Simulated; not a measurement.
# MoOF4: one molecule under many settings, part 2 of 2

Gaussian basis; the settings change from run to run.

### Step 9. PBE0-DH/def2-mTZVP

Set apart from the defaults: density fitting with def2-universal-jkfit, a point charge of 1.00 e beside it, the search for lower states set to off.

in.yaml reads:

```yaml
crystal:
  periodic: [false, false, false]
  atoms:
    - {symbol: O, position_ang: [1.379831, -0.508289, -1.014383]}
    - {symbol: Mo, position_ang: [0.088922, -0.040278, -0.068074]}
    - {symbol: F, position_ang: [-0.381363, -1.731872, 0.360586]}
    - {symbol: F, position_ang: [-0.766978, 0.804809, -1.416870]}
    - {symbol: F, position_ang: [1.105528, 0.918663, 1.077953]}
    - {symbol: F, position_ang: [-1.383841, 0.492968, 1.014688]}
basis:
  gaussian: {orbitals: def2-mTZVP, fitting: {mean_field: def2-universal-jkfit}, point_charges: [{charge: 1.00, position_ang: [4.443, -0.590, 0.308]}]}
hamiltonian: {xc: {name: PBE0-DH}}
scf: {lower_state_search: off}
```

On the command line:

```console
$ dft run in.yaml --threads 4 --pin off --events-out ev --progress --plain --max-ram 10444MiB
```

Log:

```text
Functional definition: PBE0-DH
  name "PBE0-DH"
  cite "Brémond & Adamo, J. Chem. Phys. 135, 024106 (2011) doi:10.1063/1.3604569"
  cite "Perdew, Burke & Ernzerhof, Phys. Rev. Lett. 77, 3865 (1996) doi:10.1103/PhysRevLett.77.3865"
  parameter a = 1/2
  parameter c = 1/8
  exchange = (1 - a)*pbe_x + a*exact_x
  correlation = (1 - c)*pbe_c + c*(mp2_os + mp2_ss)
these checks for a lower state are left out or cut short: stability, starts, cluster_reference, orbital_swaps, neighbouring_geometries, increment
640 factors; integrals over basis functions are off by at most 1.6e0 eV
mean field evaluation 1: about -14739.8501 eV, gradient 1.0e2 eV
mean field evaluation 2: about -14739.8515 eV, gradient 1.0e2 eV
mean field evaluation 4: about -14754.0184 eV, gradient 4.7e1 eV
mean field evaluation 8: about -14757.5206 eV, gradient 8.9e-1 eV
mean field evaluation 16: about -14757.5221 eV, gradient 1.5e-4 eV
mean field -14757.52207252 eV, -542.3289331573 hartree, gradient 4.8e-7 eV, S^2 0.000000; 0 other end points of the search recorded, 0 dependent functions left out
5 core orbitals not correlated: weight in the atoms' cores, before any rotation towards them, 1.000 or more for the frozen orbitals, at most 0.000 for the correlated occupied ones
reference -14757.52209542 eV, -542.3289339989 hartree; 24, 24 occupied and 104, 104 virtual orbitals, 640 factors
second order -50.65035438 eV of doubles, -0.00000000 eV of singles
Total energy: -14763.85338972 eV, -542.5616047728 hartree
Checks for a lower state left out: stability, starts, cluster_reference, orbital_swaps, neighbouring_geometries, increment
```

Run time: 1.1 s. Hardware: 4 threads of Arm Neoverse V1, shared host; peak memory 0.41 GiB.

### Step 10. PBE-QIDH/def2-SVP

Set apart from the defaults: charge -1, multiplicity 2, coordinates scaled by 1.12, high accuracy.

in.yaml reads:

```yaml
crystal:
  periodic: [false, false, false]
  atoms:
    - {symbol: O, position_ang: [1.545410, -0.569284, -1.136109]}
    - {symbol: Mo, position_ang: [0.099593, -0.045112, -0.076242]}
    - {symbol: F, position_ang: [-0.427127, -1.939697, 0.403857]}
    - {symbol: F, position_ang: [-0.859015, 0.901386, -1.586895]}
    - {symbol: F, position_ang: [1.238191, 1.028902, 1.207308]}
    - {symbol: F, position_ang: [-1.549902, 0.552124, 1.136450]}
basis:
  gaussian: {orbitals: def2-SVP}
total_charge: -1
magnetization: {spin_polarized: true, initial_magnetization: 1}
hamiltonian: {xc: {name: PBE-QIDH}}
accuracy: high
output: {forces: true}
```

The command is unchanged.

Log:

```text
Functional definition: PBE-QIDH
  name "PBE-QIDH"
  cite "Brémond, Sancho-García, Pérez-Jiménez & Adamo, J. Chem. Phys. 141, 031101 (2014) doi:10.1063/1.4890314"
  cite "Perdew, Burke & Ernzerhof, Phys. Rev. Lett. 77, 3865 (1996) doi:10.1103/PhysRevLett.77.3865"
  parameter a = 3^(-1/3)
  parameter c = 1/3
  exchange = (1 - a)*pbe_x + a*exact_x
  correlation = (1 - c)*pbe_c + c*(mp2_os + mp2_ss)
2144 factors; integrals over basis functions are off by at most 6.1e-8 eV
mean field evaluation 1: about -14716.0939 eV, gradient 5.3e1 eV
mean field evaluation 2: about -14716.2590 eV, gradient 5.3e1 eV
mean field evaluation 4: about -14728.0364 eV, gradient 2.2e1 eV
mean field evaluation 8: about -14730.0240 eV, gradient 7.8e-1 eV
mean field evaluation 16: about -14730.6385 eV, gradient 2.2e0 eV
mean field evaluation 32: about -14730.7361 eV, gradient 2.0e-2 eV
mean field evaluation 64: about -14686.6690 eV, gradient 9.5e1 eV
mean field evaluation 96: about -14730.7360 eV, gradient 7.9e-2 eV
mean field evaluation 128: about -14730.7349 eV, gradient 1.4e-1 eV
mean field evaluation 160: about -14726.5115 eV, gradient 9.3e-1 eV
mean field evaluation 192: about -14674.0583 eV, gradient 1.1e2 eV
mean field evaluation 224: about -14730.3693 eV, gradient 6.2e-3 eV
mean field evaluation 256: about -14730.3478 eV, gradient 4.6e-1 eV
mean field evaluation 288: about -14730.7361 eV, gradient 6.8e-3 eV
mean field evaluation 320: about -14730.3669 eV, gradient 9.9e-2 eV
mean field evaluation 352: about -14729.7849 eV, gradient 4.0e0 eV
mean field evaluation 384: about -14730.7360 eV, gradient 6.8e-3 eV
mean field evaluation 416: about -14730.3544 eV, gradient 3.9e-1 eV
mean field evaluation 448: about -14730.7361 eV, gradient 2.2e-3 eV
mean field evaluation 480: about -14730.7361 eV, gradient 1.6e-2 eV
mean field evaluation 512: about -14730.7191 eV, gradient 1.6e0 eV
mean field evaluation 544: about -14665.0634 eV, gradient 7.3e1 eV
mean field -14730.73645907 eV, -541.3445800192 hartree, gradient 2.6e-8 eV, S^2 1.480206; 16 other end points of the search recorded, 0 dependent functions left out
5 core orbitals not correlated: weight in the atoms' cores, before any rotation towards them, 1.000 or more for the frozen orbitals, at most 0.000 for the correlated occupied ones
reference -14730.73646076 eV, -541.3445800813 hartree; 25, 24 occupied and 71, 72 virtual orbitals, 2144 factors
second order -38.38878613 eV of doubles, -0.00000000 eV of singles
the calculation of the forces begins
Total energy: -14743.53272281 eV, -541.8148340377 hartree
Atom 0 at     1.545410    -0.569284    -1.136109 Å, force    -3.553892     1.118943     3.186084 eV/Å
Atom 1 at     0.099593    -0.045112    -0.076242 Å, force     1.226790    -0.243805    -1.572815 eV/Å
Atom 2 at    -0.427127    -1.939697     0.403857 Å, force     0.940276     2.747976    -0.633714 eV/Å
Atom 3 at    -0.859015     0.901386    -1.586895 Å, force     0.958566    -1.223919     2.521584 eV/Å
Atom 4 at     1.238191     1.028902     1.207308 Å, force    -1.580797    -1.725305    -1.836679 eV/Å
Atom 5 at    -1.549902     0.552124     1.136450 Å, force     2.009057    -0.673891    -1.664460 eV/Å
Dipole moment:     0.281300    -0.089361    -0.250088 e Å
```

Run time: 6.1 min. Hardware: 4 threads of Arm Neoverse V1, shared host; peak memory 0.91 GiB.

Largest force 4.902 eV/Å, ⟨S²⟩ 1.480. The spin excess of 0.73 shows a contaminated determinant.

### Step 11. The runs in one table

```tsv
level	charge	multiplicity	geometry	functions	energy (eV)	time
wB97/def2-TZVPP	0	1	shaken	211	-14775.640	28 s
wB97X/def2-SVPD	0	1	shaken	149	-14758.449	5.5 s
PBEsol/x2c-TZVPPall	0	1	shaken	234	-122958.140	9 s
rPW86-PBE/def2-mTZVP	-1	2	shaken	133	-14806.097	42 s
BLYP/def2-SVPD	0	1	shaken	149	-14763.712	5.5 s
B2PLYP/def2-TZVPP	0	1	shaken	211	-14772.901	17 s
B2PLYP/cc-pVTZ-DK	1	2	shaken	227	-123066.411	99 s
PBE0-DH/def2-mTZVP	0	1	relaxed, point charge	133	-14763.853	1.1 s
PBE-QIDH/def2-SVP	-1	2	scaled	101	-14743.533	6.1 min
```

### Step 12. Outcome

This closing draws on all 2 parts.

| quantity | value |
| --- | --- |
| runs | 9 |
| quickest | PBE0-DH/def2-mTZVP, 1.1 s |
| slowest | PBE-QIDH/def2-SVP, 6.1 min |

In words: The runs differ in state or geometry as well as level, so their energies can't be set against each other. PBE-QIDH/def2-SVP took 335 times as long as PBE0-DH/def2-mTZVP. The jobs differ in tasks and options as well as level.
